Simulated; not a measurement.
**CH7FGeOSi: one molecule under many settings**

How do the results and run time of CH7FGeOSi respond when the settings are drawn wide?

The runs use an electronic-structure code, Gaussian basis; the settings change from run to run.

**1. The geometry**

The geometry comes from an earlier relaxation with PBE0-D4 in a triple-zeta def2 set; it is a stationary point, not always the lowest conformer.

SMILES `CO[SiH](F)[GeH3]`, 12 atoms, charge 0, spin multiplicity 1.

Atoms are counted from 1 here; the program's logs count them from 0.

Bond lengths: C1–O2 1.414 Å, C1–H6 1.091 Å, C1–H7 1.093 Å, C1–H8 1.096 Å, O2–Si3 1.628 Å, Si3–F4 1.604 Å, Si3–Ge5 2.373 Å, Si3–H9 1.489 Å, Ge5–H10 1.537 Å, Ge5–H11 1.537 Å, Ge5–H12 1.536 Å. Angles: O2–C1–H6 108.3°, O2–C1–H7 110.6°, O2–C1–H8 111.5°, H6–C1–H7 108.9°, H6–C1–H8 108.7°, H7–C1–H8 108.8°, C1–O2–Si3 124.9°, O2–Si3–F4 110.4°, O2–Si3–Ge5 107.0°, O2–Si3–H9 109.7°, F4–Si3–Ge5 109.4°, F4–Si3–H9 105.0°, Ge5–Si3–H9 115.3°, Si3–Ge5–H10 109.9°, Si3–Ge5–H11 110.3°, Si3–Ge5–H12 110.6°, H10–Ge5–H11 108.4°, H10–Ge5–H12 108.9° and more.

**2. wB97X-V/cc-pVTZ**

Options: multiplicity 3.

The input, in.yaml:

```yaml
crystal:
  periodic: [false, false, false]
  atoms:
    - {symbol: C, position_ang: [-1.736593, 0.942056, 1.176210]}
    - {symbol: O, position_ang: [-0.655914, 0.727371, 0.290500]}
    - {symbol: Si, position_ang: [0.038567, -0.715964, 0.001235]}
    - {symbol: F, position_ang: [-0.966520, -1.669177, -0.806929]}
    - {symbol: Ge, position_ang: [1.967095, -0.305488, -1.319109]}
    - {symbol: H, position_ang: [-1.738656, 1.994006, 1.464637]}
    - {symbol: H, position_ang: [-2.686203, 0.706815, 0.688082]}
    - {symbol: H, position_ang: [-1.642486, 0.330226, 2.080454]}
    - {symbol: H, position_ang: [0.287086, -1.419865, 1.289308]}
    - {symbol: H, position_ang: [2.969125, 0.551263, -0.528813]}
    - {symbol: H, position_ang: [2.650502, -1.631522, -1.690902]}
    - {symbol: H, position_ang: [1.590997, 0.435078, -2.610771]}
basis:
  gaussian: {orbitals: cc-pVTZ}
magnetization: {spin_polarized: true, initial_magnetization: 2}
hamiltonian: {xc: {name: wB97X-V}}
output: {forces: true}
```

Command:

```console
$ dft run in.yaml --threads 4 --pin off --events-out ev --progress --plain --max-ram 11315MiB
```

Output, shortened:

```text
Functional definition: wB97X-V
  name "wB97X-V"
  cite "Mardirossian & Head-Gordon, Phys. Chem. Chem. Phys. 16, 9904 (2014) doi:10.1039/C3CP54374A"
  cite "Becke, J. Chem. Phys. 107, 8554 (1997) doi:10.1063/1.475007"
  cite "Vydrov & Van Voorhis, J. Chem. Phys. 133, 244103 (2010) doi:10.1063/1.3521275"
[...]
      + integral(e_c_pw_opposite_spin*poly(b97_u_opposite, cos0, cos1)) + vv10(b, c)
1588 factors; their error is unknown
363 factors; integrals over basis functions are off by at most 7.6e-6 eV
[...]
mean field -70302.18688451 eV, -2583.5577154721 hartree, gradient 1.1e-5 eV, S^2 2.006137; 4 other end points of the search recorded, 0 dependent functions left out
[...]
reference -70302.18688328 eV, -2583.5577154268 hartree; 39, 37 occupied and 226, 228 virtual orbitals, 1588 factors
Total energy: -70302.18688328 eV, -2583.5577154268 hartree
Atom 0 at    -1.736593     0.942056     1.176210 Å, force    -0.302255     0.122734     0.334751 eV/Å
Atom 1 at    -0.655914     0.727371     0.290500 Å, force     0.643273     0.017159    -0.275248 eV/Å
Atom 2 at     0.038567    -0.715964     0.001235 Å, force    -0.628103     0.082574     0.962730 eV/Å
Atom 3 at    -0.966520    -1.669177    -0.806929 Å, force     0.199508    -0.412073    -0.121912 eV/Å
Atom 4 at     1.967095    -0.305488    -1.319109 Å, force     1.021546    -0.259070    -0.635185 eV/Å
Atom 5 at    -1.738656     1.994006     1.464637 Å, force     0.021370     0.005324    -0.009984 eV/Å
Atom 6 at    -2.686203     0.706815     0.688082 Å, force     0.002407    -0.028464    -0.049640 eV/Å
Atom 7 at    -1.642486     0.330226     2.080454 Å, force    -0.018236     0.038972    -0.022456 eV/Å
Atom 8 at     0.287086    -1.419865     1.289308 Å, force    -0.345375    -0.427582     0.305376 eV/Å
Atom 9 at     2.969125     0.551263    -0.528813 Å, force    -0.225171     0.346194     0.195315 eV/Å
Atom 10 at     2.650502    -1.631522    -1.690902 Å, force    -0.478219    -0.164085     0.228600 eV/Å
Atom 11 at     1.590997     0.435078    -2.610771 Å, force     0.109254     0.678316    -0.912347 eV/Å
Dipole moment:     0.012627     0.136141     0.276589 e Å
```

Wall time 64 s (4 threads of Arm Neoverse V2, shared host); peak memory 2 GiB.

Largest force 1.231 eV/Å, dipole 1.48 D, ⟨S²⟩ 2.006.

**3. revPBE0/6-31G**

Set apart from the defaults: unrestricted orbitals, finite nuclei, D3(BJ) with three-body dispersion.

Changes to in.yaml since step 2:

```diff
@@ -16,5 +16,4 @@
 basis:
-  gaussian: {orbitals: cc-pVTZ}
-magnetization: {spin_polarized: true, initial_magnetization: 2}
-hamiltonian: {xc: {name: wB97X-V}}
-output: {forces: true}
+  gaussian: {orbitals: 6-31G, nuclear_model: gaussian}
+magnetization: {spin_polarized: true, initial_magnetization: 0}
+hamiltonian: {xc: {name: revPBE0}, dispersion: d3bjatm}
```

The command is unchanged.

Output, shortened:

```text
Functional definition: revPBE0
  name "revPBE0"
  cite "Zhang & Yang, Phys. Rev. Lett. 80, 890 (1998) doi:10.1103/PhysRevLett.80.890"
  cite "Adamo & Barone, J. Chem. Phys. 110, 6158 (1999) doi:10.1063/1.478522"
  cite "Perdew, Burke & Ernzerhof, Phys. Rev. Lett. 77, 3865 (1996) doi:10.1103/PhysRevLett.77.3865"
[...]
891 factors; integrals over basis functions are off by at most 4.1e-4 eV
[...]
mean field -70291.15477312 eV, -2583.1522928563 hartree, gradient 4.5e-5 eV, S^2 0.000000; 0 other end points of the search recorded, 0 dependent functions left out
reference -70291.15481305 eV, -2583.1522943235 hartree; 38, 38 occupied and 45, 45 virtual orbitals, 891 factors
Total energy: -70291.65826437 eV, -2583.1707958184 hartree
```

It took 1.8 s on 4 threads of Arm Neoverse V2, shared host; peak memory 0.27 GiB.

⟨S²⟩ 0.000.

**4. r2SCAN0/STO-3G**

Options: charge -1, multiplicity 2, finite nuclei, D3(BJ) dispersion.

Changes to in.yaml since step 3:

```diff
@@ -16,4 +16,6 @@
 basis:
-  gaussian: {orbitals: 6-31G, nuclear_model: gaussian}
-magnetization: {spin_polarized: true, initial_magnetization: 0}
-hamiltonian: {xc: {name: revPBE0}, dispersion: d3bjatm}
+  gaussian: {orbitals: STO-3G, nuclear_model: gaussian}
+total_charge: -1
+magnetization: {spin_polarized: true, initial_magnetization: 1}
+hamiltonian: {xc: {name: r2SCAN0}, dispersion: d3bj}
+output: {forces: true}
```

The command is unchanged.

Output, shortened:

```text
Warning: the engine holds no damping parameters fitted to this dispersion correction and functional, so the run takes those fitted to r2scan0 beside the three-body term, which d3bj leaves out (hamiltonian.dispersion, under Limitations)
Functional definition: r2SCAN0
  name "r2SCAN0"
  cite "Bursch, Neugebauer, Ehlert & Grimme, J. Chem. Phys. 156, 134105 (2022) doi:10.1063/5.0086040"
  cite "Furness, Kaplan, Ning, Perdew & Sun, J. Phys. Chem. Lett. 11, 8208 (2020) doi:10.1021/acs.jpclett.0c02405"
  cite "Furness, Kaplan, Ning, Perdew & Sun, J. Phys. Chem. Lett. 11, 9248 (2020) doi:10.1021/acs.jpclett.0c03077"
  parent r2scan
[...]
591 factors; integrals over basis functions are off by at most 3.0e-5 eV
[...]
mean field -69480.17259163 eV, -2553.3492473898 hartree, gradient 3.7e-5 eV, S^2 0.752707; 2 other end points of the search recorded, 0 dependent functions left out
[...]
reference -69480.17259796 eV, -2553.3492476225 hartree; 39, 38 occupied and 10, 11 virtual orbitals, 591 factors
[...]
Atom 1 at    -0.655914     0.727371     0.290500 Å, force    -0.814351     2.746583    -0.242681 eV/Å
Atom 2 at     0.038567    -0.715964     0.001235 Å, force     1.297586    -0.648945     1.816668 eV/Å
Atom 3 at    -0.966520    -1.669177    -0.806929 Å, force    -2.110994    -1.663463    -0.545999 eV/Å
Atom 4 at     1.967095    -0.305488    -1.319109 Å, force     4.459135    -0.163302    -3.385432 eV/Å
Atom 5 at    -1.738656     1.994006     1.464637 Å, force    -0.488389     0.546193     0.465167 eV/Å
Atom 6 at    -2.686203     0.706815     0.688082 Å, force    -0.899465    -0.008236     0.197516 eV/Å
Atom 7 at    -1.642486     0.330226     2.080454 Å, force    -0.304638    -0.162653     0.604513 eV/Å
Atom 8 at     0.287086    -1.419865     1.289308 Å, force    -0.865293    -0.945167     0.892678 eV/Å
Atom 9 at     2.969125     0.551263    -0.528813 Å, force    -1.120237    -1.271007    -1.774195 eV/Å
Atom 10 at     2.650502    -1.631522    -1.690902 Å, force     0.373229     2.201310    -0.291237 eV/Å
Atom 11 at     1.590997     0.435078    -2.610771 Å, force     1.468217    -0.917122     1.625465 eV/Å
Dipole moment:    -0.044278     0.006755    -0.024843 e Å
```

Run time: 2.9 s. Hardware: 4 threads of Arm Neoverse V2, shared host; peak memory 0.25 GiB.

Largest force 5.601 eV/Å, ⟨S²⟩ 0.753.

**5. RPA/def2-TZVPD**

Set apart from the defaults: charge -1, multiplicity 2, the search for lower states set to light.

Changes to in.yaml since step 4:

```diff
@@ -16,6 +16,7 @@
 basis:
-  gaussian: {orbitals: STO-3G, nuclear_model: gaussian}
+  gaussian: {orbitals: def2-TZVPD}
 total_charge: -1
 magnetization: {spin_polarized: true, initial_magnetization: 1}
-hamiltonian: {xc: {name: r2SCAN0}, dispersion: d3bj}
-output: {forces: true}
+hamiltonian: {xc: {name: HF}}
+correlation: {method: rpa}
+scf: {lower_state_search: light}
```

Same command.

Output, shortened:

```text
Functional definition: HF
  name "HF"
  cite "Fock, Z. Phys. 61, 126 (1930) doi:10.1007/BF01340294"
  parent pbe
[...]
1879 factors; integrals over basis functions are off by at most 8.6e-4 eV
[...]
a density is far from that of the atoms, so the factors are made again for it
1919 factors; integrals over basis functions are off by at most 8.6e-4 eV
[...]
mean field -70224.20655979 eV, -2580.6919913954 hartree, gradient 3.0e-6 eV, S^2 0.750460; 13 other end points of the search recorded, 0 dependent functions left out
17 core orbitals not correlated: weight in the atoms' cores, before any rotation towards them, 1.000 or more for the frozen orbitals, at most 0.000 for the correlated occupied ones
reference -70224.20655979 eV, -2580.6919913954 hartree; 22, 21 occupied and 238, 239 virtual orbitals, 1919 factors
Total energy: -70257.58014294 eV, -2581.9184479548 hartree
```

Run time: 96 s. Hardware: 4 threads of Arm Neoverse V2, shared host; peak memory 1.2 GiB.

⟨S²⟩ 0.750.

**6. r2SCAN0/def2-TZVPD**

Options: coordinates scaled by 0.96.

The input, in.yaml:

```yaml
crystal:
  periodic: [false, false, false]
  atoms:
    - {symbol: C, position_ang: [-1.667129, 0.904374, 1.129161]}
    - {symbol: O, position_ang: [-0.629677, 0.698276, 0.278880]}
    - {symbol: Si, position_ang: [0.037024, -0.687326, 0.001186]}
    - {symbol: F, position_ang: [-0.927859, -1.602410, -0.774652]}
    - {symbol: Ge, position_ang: [1.888411, -0.293269, -1.266345]}
    - {symbol: H, position_ang: [-1.669110, 1.914246, 1.406052]}
    - {symbol: H, position_ang: [-2.578755, 0.678542, 0.660558]}
    - {symbol: H, position_ang: [-1.576786, 0.317017, 1.997236]}
    - {symbol: H, position_ang: [0.275602, -1.363071, 1.237735]}
    - {symbol: H, position_ang: [2.850360, 0.529213, -0.507661]}
    - {symbol: H, position_ang: [2.544482, -1.566261, -1.623266]}
    - {symbol: H, position_ang: [1.527357, 0.417675, -2.506340]}
basis:
  gaussian: {orbitals: def2-TZVPD}
hamiltonian: {xc: {name: r2SCAN0}}
output: {forces: true}
```

Same command.

Output, shortened:

```text
Functional definition: r2SCAN0
  name "r2SCAN0"
  cite "Bursch, Neugebauer, Ehlert & Grimme, J. Chem. Phys. 156, 134105 (2022) doi:10.1063/5.0086040"
  cite "Furness, Kaplan, Ning, Perdew & Sun, J. Phys. Chem. Lett. 11, 8208 (2020) doi:10.1021/acs.jpclett.0c02405"
  cite "Furness, Kaplan, Ning, Perdew & Sun, J. Phys. Chem. Lett. 11, 9248 (2020) doi:10.1021/acs.jpclett.0c03077"
  parent r2scan
[...]
1634 factors; their error is unknown
[...]
mean field -70310.86630174 eV, -2583.8766781722 hartree, gradient 8.0e-6 eV, S^2 0.000000; 0 other end points of the search recorded, 0 dependent functions left out
[...]
reference -70310.86631667 eV, -2583.8766787207 hartree; 38, 38 occupied and 239, 239 virtual orbitals, 1634 factors
Total energy: -70310.86631667 eV, -2583.8766787207 hartree
Atom 0 at    -1.667129     0.904374     1.129161 Å, force    -0.412505     0.265381     0.298883 eV/Å
[...]
Atom 2 at     0.037024    -0.687326     0.001186 Å, force     1.469911    -0.436832     0.156291 eV/Å
Atom 3 at    -0.927859    -1.602410    -0.774652 Å, force    -1.458380    -1.370777    -1.140425 eV/Å
Atom 4 at     1.888411    -0.293269    -1.266345 Å, force     0.029488    -0.055759     0.037098 eV/Å
Atom 5 at    -1.669110     1.914246     1.406052 Å, force    -0.150601     1.490019     0.513579 eV/Å
Atom 6 at    -2.578755     0.678542     0.660558 Å, force    -1.413784    -0.299840    -0.607776 eV/Å
Atom 7 at    -1.576786     0.317017     1.997236 Å, force     0.061301    -0.828486     1.310359 eV/Å
Atom 8 at     0.275602    -1.363071     1.237735 Å, force     0.209011    -0.510544     0.993417 eV/Å
Atom 9 at     2.850360     0.529213    -0.507661 Å, force     0.719581     0.599292     0.525523 eV/Å
Atom 10 at     2.544482    -1.566261    -1.623266 Å, force     0.509944    -0.907593    -0.284265 eV/Å
Atom 11 at     1.527357     0.417675    -2.506340 Å, force    -0.252119     0.521343    -0.912636 eV/Å
Dipole moment:    -0.088880     0.138094     0.261182 e Å
```

Run time: 11 s. Hardware: 4 threads of Arm Neoverse V2, shared host; peak memory 1.1 GiB.

Largest force 2.304 eV/Å, dipole 1.48 D.

(Part 1 of 2 ends here.)
